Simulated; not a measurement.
# GaC3: single points about a listed cell, part 2 of 2

How do energy, forces, pressure and gap of GaC3 change under further strains and shifts, swapped elements, distortions that keep the symmetry? Each case is one self-consistent run.

DFT PBE, scalar-relativistic, plane waves, PAW. The steps go on from the part before.

## Step 6: A distortion that keeps the symmetry

The change: strain xx, yy, zz, yz, xz, xy = +2.3, +2.3, +2.3, +0.0, +0.0, +0.0 %.

File input.yaml:

```yaml
crystal:
  lattice:
    - [3.3966445727, 0.0, 0.0]
    - [0.0, 3.3966445727, 0.0]
    - [0.0, 0.0, 3.3966445727]
  atoms:
    - { symbol: Ga, position: [0.0, 0.0, 0.0] }
    - { symbol: C, position: [0.0, 0.5, 0.5] }
    - { symbol: C, position: [0.5, 0.0, 0.5] }
    - { symbol: C, position: [0.5, 0.5, 0.0] }
basis:
  ecutwfc: 420
kpoints:
  mp_grid: { grid: [12, 12, 12] }
hamiltonian:
  xc: pbe
scf:
  occupations: { method: gaussian, width: 0.1 }
output:
  forces: true
  stress: true
  eigenvalues: true
```

On the command line:

```
dft run input.yaml --threads 1 --pin off --max-ram 1331MiB --backend cpu --events-out ev --progress --plain --runs-dir out
```

What it wrote, shortened:

```text
Warning: RAYON_NUM_THREADS=1 ignored (pool sized by the plan → 1); use --threads N
[...]
Pseudopotentials: kind: paw
Pseudopotential: Ga, paw, valence charge 13, recommended cutoff 420 eV (normal), Ga.paw
Pseudopotential: C, paw, valence charge 4, recommended cutoff 420 eV (normal), C.paw
Functional definition: PBE
[...]
Crystal: 4 atoms, lattice volume = 39.188 Å³
Basis set: ecut = 420 eV, 751 PW (Γ), exchange–correlation on 48×48×48 points (8 copies of the dense FFT grid, shifted against one another)
Bands: 17, of which v1, the nominal top of the filled ones, is band 13 counted from 1 (12 counted from 0)
Symmetry: 48 space group operations
Space group: Pm-3m (ITA 221), of the structure as read, at distance tolerance 3.4e-5 Å
k-points: 84 of 1728
[...]
SCF iter   1: F=—  HF=-4522.863090 eV  |F-HF|=—  |Δ(HF+E_count)|=         —  Δρ=6.83e-3  dr2=8.18e-3  ethr=1.77e-3  ⟨swp⟩=4.9  Hψ=6028  notcnv=0
[...]
SCF iter   6: F=-4522.861962 eV  HF=-4522.861962 eV  |F-HF|=9.09e-9  |Δ(HF+E_count)|=   3.02e-8  Δρ=1.19e-5  dr2=3.85e-8  ethr=4.00e-10  ⟨swp⟩=5.2  Hψ=5681  notcnv=0
[...]
SCF converged after 6 iterations
Free energy (F): -4522.861962 eV
[...]
E sigma→0 (E₀):  -4522.857598 eV
Entropy (-TS):   -0.008728 eV (-2.182 meV/atom)
Fermi energy:    10.231273 eV
[...]
--- Forces (eV/Å), atoms counted from 1 ---
  atom   1  Ga    -0.00000000    -0.00000000     0.00000000
  atom   2  C      0.00000000    -0.00000000     0.00000000
  atom   3  C      0.00000000    -0.00000000     0.00000000
  atom   4  C      0.00000000    -0.00000000    -0.00000000
[...]
--- Stress (GPa, compression-positive) ---
       -7.682494      -0.000000       0.000000
        0.000000      -7.682494       0.000000
        0.000000       0.000000      -7.682494
  P = ⅓ Tr σ = -7.6825 GPa (-76.825 kbar)
--- Band table (eV; the first three rows and the last of 84) ---
  k-point 0: bands = ["-5.6924", "-4.8733", "-4.8733", "-4.7120", "-4.7120", "-4.7120", "3.7829", "3.7829", "5.1968", "5.1968", "5.1968", "9.9106", "11.4029", "11.4029", "11.4029", "13.8078", "13.8078"]
[...]
```

Wall time 5.3 s (1 thread of an x86-64 CPU, shared host); peak memory 0.36 GiB.

## Step 7: A distortion of lower symmetry

The change: strain xx, yy, zz, yz, xz, xy = +3.2, +3.2, +3.2, -4.0, +4.0, -4.0 %; atoms moved by 0.10 Å root mean square, at most 0.13 Å.

File input.yaml:

```yaml
crystal:
  lattice:
    - [3.4262495888, -0.13275792, 0.13275792]
    - [-0.13275792, 3.4262495888, -0.13275792]
    - [0.13275792, -0.13275792, 3.4262495888]
  atoms:
    - { symbol: Ga, position: [-0.0228940139, 0.0228940139, -0.0228940139] }
    - { symbol: C, position: [0.023460194, 0.4920445217, 0.4914783416] }
    - { symbol: C, position: [0.4914783416, -0.023460194, 0.5079554783] }
    - { symbol: C, position: [0.5079554783, 0.5085216584, 0.023460194] }
basis:
  ecutwfc: 420
kpoints:
  mp_grid: { grid: [12, 12, 12] }
hamiltonian:
  xc: pbe
scf:
  occupations: { method: gaussian, width: 0.1 }
output:
  forces: true
  stress: true
  eigenvalues: true
  populations: true
```

On the command line:

```
dft run input.yaml --threads 1 --pin off --max-ram 1331MiB --backend cpu --events-out ev --progress --plain --runs-dir out
```

What it wrote, shortened:

```text
Warning: RAYON_NUM_THREADS=1 ignored (pool sized by the plan → 1); use --threads N
[...]
Pseudopotentials: kind: paw
Pseudopotential: Ga, paw, valence charge 13, recommended cutoff 420 eV (normal), Ga.paw
Pseudopotential: C, paw, valence charge 4, recommended cutoff 420 eV (normal), C.paw
Functional definition: PBE
[...]
Crystal: 4 atoms, lattice volume = 40.045 Å³
Basis set: ecut = 420 eV, 799 PW (Γ), exchange–correlation on 48×48×48 points (8 copies of the dense FFT grid, shifted against one another)
Bands: 17, of which v1, the nominal top of the filled ones, is band 13 counted from 1 (12 counted from 0)
Symmetry: 3 space group operations
Space group: R3 (ITA 146), of the structure as read, at distance tolerance 3.4e-5 Å
k-points: 294 of 1728 (time reversal used)
[...]
E sigma→0 (E₀):  -4523.095583 eV
Entropy (-TS):   -0.007906 eV (-1.976 meV/atom)
Fermi energy:    9.903747 eV
[...]
--- Forces (eV/Å), atoms counted from 1 ---
  atom   1  Ga    -0.28213181     0.28213181    -0.28213181
  atom   2  C      1.33754233     0.33695050    -0.71843141
  atom   3  C     -0.71843141    -1.33754233    -0.33695050
  atom   4  C     -0.33695050     0.71843141     1.33754233
[...]
--- Stress (GPa, compression-positive) ---
      -10.018704      -3.189598       3.189597
       -3.189597     -10.018704      -3.189598
        3.189598      -3.189597     -10.018704
  P = ⅓ Tr σ = -10.0187 GPa (-100.187 kbar)
--- Band table (eV; the first three rows and the last of 294) ---
  k-point 0: bands = ["-5.8711", "-5.2022", "-5.2022", "-5.0608", "-5.0565", "-5.0565", "3.3455", "3.3455", "4.6328", "5.1730", "5.1730", "9.5246", "10.5238", "10.5238", "12.1052", "12.5015", "14.2119"]
[...]
--- Löwdin populations: 4 sites ---
  site symbol       q [e]
     0     Ga     12.3961
     1      C      4.1737
     2      C      4.1737
     3      C      4.1737
  spilling = 0.003307 (of n_electrons = 25.000000)
```

Run time: 34 s. Hardware: 1 thread of an x86-64 CPU, shared host; peak memory 0.5 GiB.

Per atom:

| atom | Löwdin electrons |
| --- | --- |
| Ga1 | 12.40 |
| C2 | 4.17 |
| C3 | 4.17 |
| C4 | 4.17 |

Sizes of the forces (eV/Å): Ga1 0.49, C2 1.56, C3 1.56, C4 1.56.

## Step 8: A change within the space group

Against the listed cell: strain xx, yy, zz, yz, xz, xy = +2.0, +2.0, +2.0, +0.0, +0.0, +0.0 %.

File input.yaml:

```yaml
crystal:
  lattice:
    - [3.3848954968, 0.0, 0.0]
    - [0.0, 3.3848954968, 0.0]
    - [0.0, 0.0, 3.3848954968]
  atoms:
    - { symbol: Ga, position: [0.0, 0.0, 0.0] }
    - { symbol: C, position: [0.0, 0.5, 0.5] }
    - { symbol: C, position: [0.5, 0.0, 0.5] }
    - { symbol: C, position: [0.5, 0.5, 0.0] }
basis:
  ecutwfc: 420
kpoints:
  mp_grid: { grid: [12, 12, 12] }
hamiltonian:
  xc: pbe
scf:
  occupations: { method: gaussian, width: 0.1 }
output:
  forces: true
  stress: true
  eigenvalues: true
```

On the command line:

```
dft run input.yaml --threads 1 --pin off --max-ram 1331MiB --backend cpu --events-out ev --progress --plain --runs-dir out
```

What it wrote, shortened:

```text
Warning: RAYON_NUM_THREADS=1 ignored (pool sized by the plan → 1); use --threads N
[...]
Pseudopotentials: kind: paw
Pseudopotential: Ga, paw, valence charge 13, recommended cutoff 420 eV (normal), Ga.paw
Pseudopotential: C, paw, valence charge 4, recommended cutoff 420 eV (normal), C.paw
Functional definition: PBE
[...]
Crystal: 4 atoms, lattice volume = 38.782 Å³
Basis set: ecut = 420 eV, 739 PW (Γ), exchange–correlation on 48×48×48 points (8 copies of the dense FFT grid, shifted against one another)
Bands: 17, of which v1, the nominal top of the filled ones, is band 13 counted from 1 (12 counted from 0)
Symmetry: 48 space group operations
Space group: Pm-3m (ITA 221), of the structure as read, at distance tolerance 3.4e-5 Å
k-points: 84 of 1728
[...]
SCF iter   1: F=—  HF=-4522.881044 eV  |F-HF|=—  |Δ(HF+E_count)|=         —  Δρ=6.97e-3  dr2=8.36e-3  ethr=1.77e-3  ⟨swp⟩=4.8  Hψ=6030  notcnv=0
[...]
SCF iter   6: F=-4522.879843 eV  HF=-4522.879843 eV  |F-HF|=2.10e-8  |Δ(HF+E_count)|=   2.33e-8  Δρ=1.56e-5  dr2=6.71e-8  ethr=4.00e-10  ⟨swp⟩=3.4  Hψ=5387  notcnv=0
[...]
SCF converged after 6 iterations
Free energy (F): -4522.879843 eV
[...]
E sigma→0 (E₀):  -4522.875506 eV
Entropy (-TS):   -0.008675 eV (-2.169 meV/atom)
Fermi energy:    10.394596 eV
[...]
--- Forces (eV/Å), atoms counted from 1 ---
  atom   1  Ga    -0.00000000     0.00000000     0.00000000
  atom   2  C      0.00000000    -0.00000000     0.00000000
  atom   3  C     -0.00000000    -0.00000000     0.00000000
  atom   4  C      0.00000000    -0.00000000    -0.00000000
[...]
--- Stress (GPa, compression-positive) ---
       -6.453509       0.000000      -0.000000
        0.000000      -6.453509       0.000000
        0.000000       0.000000      -6.453509
  P = ⅓ Tr σ = -6.4535 GPa (-64.535 kbar)
--- Band table (eV; the first three rows and the last of 84) ---
  k-point 0: bands = ["-5.6428", "-4.7310", "-4.7310", "-4.5639", "-4.5639", "-4.5639", "3.9616", "3.9616", "5.2946", "5.2946", "5.2946", "10.1089", "11.5665", "11.5665", "11.5665", "14.0019", "14.0019"]
[...]
```

Run time: 6.1 s. Hardware: 1 thread of an x86-64 CPU, shared host; peak memory 0.36 GiB.

## Step 9: The same system, input altered

Changes to input.yaml since step 8:

```diff
@@ -13,3 +13,3 @@
 kpoints:
-  mp_grid: { grid: [12, 12, 12] }
+  mp_gri: { grid: [12, 12, 12] }
 hamiltonian:
@@ -18,5 +18,6 @@
   occupations: { method: gaussian, width: 0.1 }
+  max_iter: 80
 output:
   forces: true
+  eigenvalues: true
   stress: true
-  eigenvalues: true
```

On the command line:

```
dft run input.yaml --threads 1 --pin off --max-ram 1331MiB --backend cpu --events-out ev --progress --plain --runs-dir out
```

What it wrote:

```text
Error: YAML parse error: error: line 14 column 3: unknown field `mp_gri`, expected one of mp_grid, list, band_path, initial_grid, further_shifts
  --> <input>:14:3
   |
12 |   ecutwfc: 420
13 | kpoints:
14 |   mp_gri: { grid: [12, 12, 12] }
   |   ^ unknown field `mp_gri`, expected one of mp_grid, list, band_path, initial_grid, further_shifts
15 | hamiltonian:
16 |   xc: pbe
   |
```

Run time: 0.02 s. Hardware: 1 thread, shared host; peak memory 0.05 GiB.

## Step 10: Reading the log

The program refused the input before any cycle. The line that matters: «line 14 column 3: unknown field `mp_gri`, expected one of mp_grid, list, band_path, initial_grid, further_shifts»

The suspect setting: kpoints.mp_gri.grid is [12, 12, 12]; kpoints.mp_grid.grid is missing. One keyword is written wrongly, so the input can't be read.

What to do: spell the key as the program lists it.

## Step 11: Results

The summary covers parts 1 to 2.

```
step                                         case  energy (meV/atom)  pressure (GPa)  largest force (eV/Å)  gap on the mesh (eV)
   3  one element swapped, cell strained: Ga → Tl                n/a            52.0                  0.00                  0.00
   4         a distortion that keeps the symmetry               +0.0            13.3                  0.00                  0.00
   6         a distortion that keeps the symmetry              -12.1            -7.7                  0.00                  0.00
   7               a distortion of lower symmetry              -71.6           -10.0                  1.56                  0.00
   8              a change within the space group              -16.5            -6.5                  0.00                  0.00
```

Energies are counted from step 4, with the smearing taken to zero. Other atoms or functionals have another zero of energy (n/a). A gap of 0.00 means none on the mesh at this level.

**Reading.** Among the distorted cells of the listed formula and level the largest force, 1.56 eV/Å, comes in step 7, shared by 3 atoms. The pressure is 13.3 GPa in the smallest cell and -10.0 GPa in the largest; between them shape and moved atoms count too. The distorted cells of the listed formula and level show no gap on the mesh. The runs treat Tl without spin-orbit coupling.
